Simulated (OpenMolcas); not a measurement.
**Cl⁴⁺: CASSCF and CASPT2 terms and fine-structure levels**

Aim: the low terms and levels of Cl⁴⁺, with their order and spacing, then second-order correlation under several settings.

The numbers are computed with OpenMolcas 26.06 (state-averaged CASSCF and CASPT2, spin-orbit coupling by RASSI with atomic mean-field integrals), except any that are marked as measured or tabulated.

### 1 The system

- Species: Cl⁴⁺ (chlorine, Z = 17, 13 electrons)
- Basis: ANO-RCC-VQZP [6s5p3d2f1g], 59 functions
- Scalar Hamiltonian: DKH2, point nucleus
- Inactive shells: 1s 2s 2p
- Active space: 3 electrons in 4 orbitals (3s 3p)
- Some configurations of this space: 3p³, 3s 3p², 3s² 3p
- Orbitals: optimised for each spin and parity, averaged over the low roots

The outer shells:

3p3
```
3p [↑ ][↑ ][↑ ]
```

3s 3p2
```
3s [↑ ]
3p [↑ ][↑ ][  ]
```

3s2 3p
```
3s [↑↓]
3p [↑ ][  ][  ]
```

Each step is its own input file, run in one work folder so that later steps find the files of earlier ones. Labels, J, g values, rates, χT and fits are worked out afterwards by a script from the matrices that RASSI stores.

### 2 GATEWAY and SEWARD: basis and integrals

a.inp reads:

```
&GATEWAY
Coord
1

Cl 0.0 0.0 0.0
Basis=ANO-RCC-VQZP
Group=XYZ
NoMove
AngMom=0.0 0.0 0.0
AMFI
&SEWARD
```

Started as:

```console
$ OMP_NUM_THREADS=1 MOLCAS_MEM=2252 MOLCAS_PROJECT=a pymolcas a.inp > a.log
```

The program printed:

```text
Basis set label: CL.ANO-RCC...6S5P3D2F1G.

      Electronic valence basis set:
      ------------------
      Associated Effective Charge  17.000000 au
      Associated Actual Charge     17.000000 au
      Nuclear Model: Point charge

      Shell  nPrim  nBasis  Cartesian Spherical Contaminant
         s      17       6        X
         p      12       5        X
         d       5       3                 X
         f       4       2                 X
         g       2       1                 X
                  Relativistic Douglas-Kroll-Hess integrals:
                    - DKH order of Hamiltonian: 2
                    - DKH order of Properties : 0
                  Atomic mean-field integrals
```

### 3 CASSCF: quartets of odd parity, 1 root

a.inp reads:

```
&RASSCF
FileOrb=start.orb
Symmetry=2
Spin=4
nActEl=3 0 0
Inactive=2 3
Ras2=1 3
CIRoot=1 1 1
SDav=1
CIMx=300
Iter=120 100
PrWF=0.3
OrbListing=Nothing
MaxOrb=0
Atom
>>> COPY $Project.JobIph JOB001
```

Started as:

```console
$ OMP_NUM_THREADS=1 MOLCAS_MEM=2252 MOLCAS_PROJECT=a pymolcas a.inp > a.log
```

start.orb holds the contracted functions of the basis, ordered by shell, or the orbitals of the step before.

The program printed, cut to the lines that bear on the results:

```text
[...]
      Number of active orbitals                  4
[...]
      Spin quantum number                      1.5
[...]
      Active orbitals                            1   3
[...]
      Number of CSFs                             1
      Number of root(s) required                 1
[...]
 ###    WARNING: Problems in orbital optimization.                           ###
 ###                                                                         ###
 ###                                                                         ###
[...]
      Convergence after  4 iterations
[...]
      Natural orbitals and occupation numbers for root  1
      sym 1:   0.000000
      sym 2:   1.000000   1.000000   1.000000
::    RASSCF root number  1 Total energy:   -455.25889506
```

The warning on the orbital optimisation comes with active orbitals that are nearly full or empty in all roots, whose rotations are then almost redundant.

### 4 CASSCF: doublets of odd parity, 8 roots

a.inp reads:

```
&RASSCF
FileOrb=start.orb
Symmetry=2
Spin=2
nActEl=3 0 0
Inactive=2 3
Ras2=1 3
CIRoot=8 8 1
SDav=11
CIMx=300
Iter=120 100
PrWF=0.3
OrbListing=Nothing
MaxOrb=0
Atom
>>> COPY $Project.JobIph JOB002
```

The program printed, cut to the lines that bear on the results:

```text
[...]
      Number of active orbitals                  4
[...]
      Spin quantum number                      0.5
[...]
      Active orbitals                            1   3
[...]
      Number of CSFs                            11
      Number of root(s) required                 8
[...]
      Convergence after 10 iterations
[...]
      Natural orbitals and occupation numbers for root  1
      sym 1:   1.947352
      sym 2:   0.026324   1.000000   0.026324
      Natural orbitals and occupation numbers for root  2
      sym 1:   1.947352
      sym 2:   1.000000   0.026324   0.026324
      Natural orbitals and occupation numbers for root  3
      sym 1:   1.947352
      sym 2:   0.026324   0.026324   1.000000
::    RASSCF root number  1 Total energy:   -456.30484054
::    RASSCF root number  2 Total energy:   -456.30484054
[...]
::    RASSCF root number  5 Total energy:   -455.14342330
::    RASSCF root number  6 Total energy:   -455.14342330
::    RASSCF root number  7 Total energy:   -455.14342330
::    RASSCF root number  8 Total energy:   -455.14342330
```

### 5 Reference wave functions, quartets of even parity, 3 roots

a.inp reads:

```
&RASSCF
FileOrb=start.orb
Symmetry=1
Spin=4
nActEl=3 0 0
Inactive=2 3
Ras2=1 3
CIRoot=3 3 1
SDav=3
CIMx=300
Iter=120 100
PrWF=0.3
OrbListing=Nothing
MaxOrb=0
Atom
>>> COPY $Project.JobIph JOB003
```

The program printed, cut to the lines that bear on the results:

```text
[...]
      Number of active orbitals                  4
[...]
      Spin quantum number                      1.5
[...]
      Active orbitals                            1   3
[...]
      Number of CSFs                             3
      Number of root(s) required                 3
[...]
      Convergence after  4 iterations
[...]
      Natural orbitals and occupation numbers for root  1
      sym 1:   1.000000
      sym 2:   1.000000   1.000000  -0.000000
      Natural orbitals and occupation numbers for root  2
      sym 1:   1.000000
      sym 2:   1.000000   0.000000   1.000000
      Natural orbitals and occupation numbers for root  3
      sym 1:   1.000000
      sym 2:   0.000000   1.000000   1.000000
::    RASSCF root number  1 Total energy:   -455.95144190
::    RASSCF root number  2 Total energy:   -455.95144190
::    RASSCF root number  3 Total energy:   -455.95144190
```

### 6 Reference wave functions, doublets of even parity, 9 roots

a.inp reads:

```
&RASSCF
FileOrb=start.orb
Symmetry=1
Spin=2
nActEl=3 0 0
Inactive=2 3
Ras2=1 3
CIRoot=9 9 1
SDav=9
CIMx=300
Iter=120 100
PrWF=0.3
OrbListing=Nothing
MaxOrb=0
Atom
>>> COPY $Project.JobIph JOB004
```

The program printed, cut to the lines that bear on the results:

```text
[...]
      Number of active orbitals                  4
[...]
      Spin quantum number                      0.5
[...]
      Active orbitals                            1   3
[...]
      Number of CSFs                             9
      Number of root(s) required                 9
[...]
      Convergence after  5 iterations
[...]
      Natural orbitals and occupation numbers for root  1
      sym 1:   1.000000
      sym 2:   1.278880   0.589098   0.132022
      Natural orbitals and occupation numbers for root  2
      sym 1:   1.000000
      sym 2:   1.302756   0.175775   0.521469
      Natural orbitals and occupation numbers for root  3
      sym 1:   1.000000
      sym 2:   0.034573   1.166225   0.799203
::    RASSCF root number  1 Total energy:   -455.72947034
::    RASSCF root number  2 Total energy:   -455.72947034
[...]
::    RASSCF root number  6 Total energy:   -455.61552143
::    RASSCF root number  7 Total energy:   -455.51929329
::    RASSCF root number  8 Total energy:   -455.51929329
::    RASSCF root number  9 Total energy:   -455.51929329
```

### 7 State interaction with spin-orbit coupling

a.inp reads:

```
&RASSI
NrOfJobIphs=4 1 3 3 9
1
1 2 3
1 2 3
1 2 3 4 5 6 7 8 9
IphNames
JOB001
JOB002
JOB003
JOB004
EJob
SpinOrbit
DIPRint=1.0
SOCoupling=1000.0
Subsets=2
MEES
Property=10
'ANGMOM' 1 'ANGMOM' 2 'ANGMOM' 3 'MLTPL  1' 1 'MLTPL  1' 2 'MLTPL  1' 3
'AMFI' 1 'AMFI' 2 'AMFI' 3 'MLTPL  2' 6
SOProperty=3
'ANGMOM' 1 'ANGMOM' 2 'ANGMOM' 3
```

The program printed:

```text
SPIN-FREE ENERGIES:
  (Shifted by EMIN (a.u.) =       -456.3048405368)

 SF State       Relative EMIN(au)   Rel lowest level(eV)    D:o, cm**(-1)      L_eff

     2             0.0000000000        0.0000000000              0.0000         1.0
     3             0.0000000000        0.0000000000              0.0000         1.0
     4             0.0000000000        0.0000000000              0.0000         1.0
     5             0.3533986331        9.6164667050          77562.0347         1.0
     6             0.3533986331        9.6164667050          77562.0347         1.0
     7             0.3533986331        9.6164667050          77562.0347         1.0
     8             0.5753701949       15.6566206074         126279.1614         2.0
     9             0.5753701949       15.6566206074         126279.1614         2.0
    10             0.5753701949       15.6566206074         126279.1614         2.0
    11             0.5753701949       15.6566206074         126279.1614         2.0
    12             0.5753701949       15.6566206074         126279.1614         2.0
    13             0.6893191041       18.7573283896         151288.0563         0.0
    14             0.7855472507       21.3758296546         172407.6933         1.0
    15             0.7855472507       21.3758296546         172407.6933         1.0
    16             0.7855472507       21.3758296546         172407.6933         1.0
     1             1.0459454766       28.4616263556         229558.4979         0.0
     Dipole printing threshold changed to   1.00000000E+00

++ Dipole transition strengths (spin-free states):
   -----------------------------------------------
     for osc. strength at least  1.00000000E+00

  ( Max oscillator strength is only   0.34318017484255131      )
--
Eigenvalues of complex Hamiltonian:
   -----------------------------------
  (Shifted by EMIN (a.u.) =       -456.3048405368)

 SO State       Relative EMIN(au)   Rel lowest level(eV)    D:o, cm**(-1)     J-value

     1            -0.0040547462        0.0000000000              0.0000         0.4
     2            -0.0040547462        0.0000000000              0.0000         0.4
     3             0.0020269369        0.1654910289           1334.7752         1.3
     4             0.0020269369        0.1654910289           1334.7752         1.3
     5             0.0020269369        0.1654910289           1334.7752         1.1
     6             0.0020269369        0.1654910289           1334.7752         1.0
     7             0.3498070155        9.6290690753          77663.6797         0.4
     8             0.3498070155        9.6290690753          77663.6797         0.4
     9             0.3519782566        9.6881515548          78140.2120         1.2
    10             0.3519782566        9.6881515548          78140.2120         1.3
    11             0.3519782566        9.6881515548          78140.2120         1.1
    12             0.3519782566        9.6881515548          78140.2120         1.0
    13             0.3554720593        9.7832227692          78907.0131         1.5
    14             0.3554720593        9.7832227692          78907.0131         1.5
    15             0.3554720593        9.7832227692          78907.0131         2.2
    16             0.3554720593        9.7832227692          78907.0131         2.1
    17             0.3554720593        9.7832227692          78907.0131         2.1
    18             0.3554720593        9.7832227692          78907.0131         2.3
    19             0.5753433737       15.7662260299         127163.1888         1.3
    20             0.5753433737       15.7662260299         127163.1888         1.1
    21             0.5753433737       15.7662260299         127163.1888         1.2
    22             0.5753433737       15.7662260299         127163.1888         1.0
    23             0.5754095217       15.7680260093         127177.7066         1.7
    24             0.5754095217       15.7680260093         127177.7066         2.0
    25             0.5754095217       15.7680260093         127177.7066         1.6
    26             0.5754095217       15.7680260093         127177.7066         1.8
    27             0.5754095217       15.7680260093         127177.7066         2.3
    28             0.5754095217       15.7680260093         127177.7066         2.3
    29             0.6892683878       18.8662835939         152166.8393         0.4
    30             0.6892683878       18.8662835939         152166.8393         0.4
    31             0.7829365803       21.4151249580         172724.6313         0.4
    32             0.7829365803       21.4151249580         172724.6313         0.4
    33             0.7869518213       21.5243852319         173605.8748         1.0
    34             0.7869518213       21.5243852319         173605.8748         1.0
    35             0.7869518213       21.5243852319         173605.8748         1.3
    36             0.7869518213       21.5243852319         173605.8748         1.3
    37             1.0459459127       28.5719734892         230448.5076         1.1
    38             1.0459459127       28.5719734892         230448.5076         1.2
    39             1.0459459127       28.5719734892         230448.5076         1.2
    40             1.0459459127       28.5719734892         230448.5076         1.2
Weights of the five most important spin-orbit-free states for each spin-orbit state.

 SO State  Total energy (au)           Spin-free states, spin, and weights
 -------------------------------------------------------------------------------------------------------
    1        -0.004055       4 0.5  0.3333    2 0.5  0.3333    3 0.5  0.3333    1 1.5  0.0000   16 0.5  0.0000
    2        -0.004055       4 0.5  0.3333    3 0.5  0.3333    2 0.5  0.3333    1 1.5  0.0000   16 0.5  0.0000
    3         0.002027       4 0.5  0.6643    2 0.5  0.1978    3 0.5  0.1379    1 1.5  0.0000   16 0.5  0.0000
    4         0.002027       4 0.5  0.6651    2 0.5  0.1718    3 0.5  0.1631    1 1.5  0.0000   16 0.5  0.0000
    5         0.002027       3 0.5  0.5000    2 0.5  0.5000    1 1.5  0.0000    4 0.5  0.0000   16 0.5  0.0000
    6         0.002027       3 0.5  0.5324    2 0.5  0.4637    4 0.5  0.0039    1 1.5  0.0000   16 0.5  0.0000
    7         0.349807       6 1.5  0.3333    5 1.5  0.3333    7 1.5  0.3333   13 0.5  0.0002   16 0.5  0.0000
    8         0.349807       6 1.5  0.3333    5 1.5  0.3333    7 1.5  0.3333   13 0.5  0.0002   16 0.5  0.0000
    9         0.351978       7 1.5  0.5868    5 1.5  0.2702    6 1.5  0.1430   11 0.5  0.0000   10 0.5  0.0000
   10         0.351978       7 1.5  0.5951    5 1.5  0.2417    6 1.5  0.1632   11 0.5  0.0000   10 0.5  0.0000
   11         0.351978       6 1.5  0.5199    5 1.5  0.4007    7 1.5  0.0794    8 0.5  0.0000    9 0.5  0.0000
   12         0.351978       6 1.5  0.5073    5 1.5  0.4207    7 1.5  0.0719    8 0.5  0.0000   16 0.5  0.0000
```

Time for these steps: 8.3 s (1 thread of Intel Xeon 6975P-C (Granite Rapids), shared host).

Spin-free terms, from the roots grouped by L:

```csv
configuration,term,E (eV)
3s² 3p,²P°,0.0000
3s 3p²,⁴P,9.6165
3s 3p²,²D,15.6566
3s 3p²,²S,18.7573
3s 3p²,²P,21.3758
```

Fine-structure levels, from the RASSI matrices grouped by J:

```tsv
Configuration	Term	J	E (eV)	Leading %
3s² 3p	²P°	1/2	0.0000	100
3s² 3p	²P°	3/2	0.1655	100
3s 3p²	⁴P	1/2	9.6291	100
3s 3p²	⁴P	3/2	9.6882	100
3s 3p²	⁴P	5/2	9.7832	100
3s 3p²	²D	3/2	15.7662	100
3s 3p²	²D	5/2	15.7680	100
3s 3p²	²S	1/2	18.8663	100
3s 3p²	²P	1/2	21.4151	100
3s 3p²	²P	3/2	21.5244	100
```

The table of levels holds 10 of 11 computed; the rest, higher up, is left out.

Orbitals of the lowest block:

```csv
shell,space,energy (hartree),mean occupation,⟨r²⟩ (bohr²)
1s,inactive,-107.7474,2.000,0.0111
2s,inactive,-13.0449,2.000,0.228
2p,inactive,-10.4643,6.000,0.201
3s,RAS2,,0.730,2.11
3p,RAS2,,2.270,2.44
```

[end of part 1 of 3]
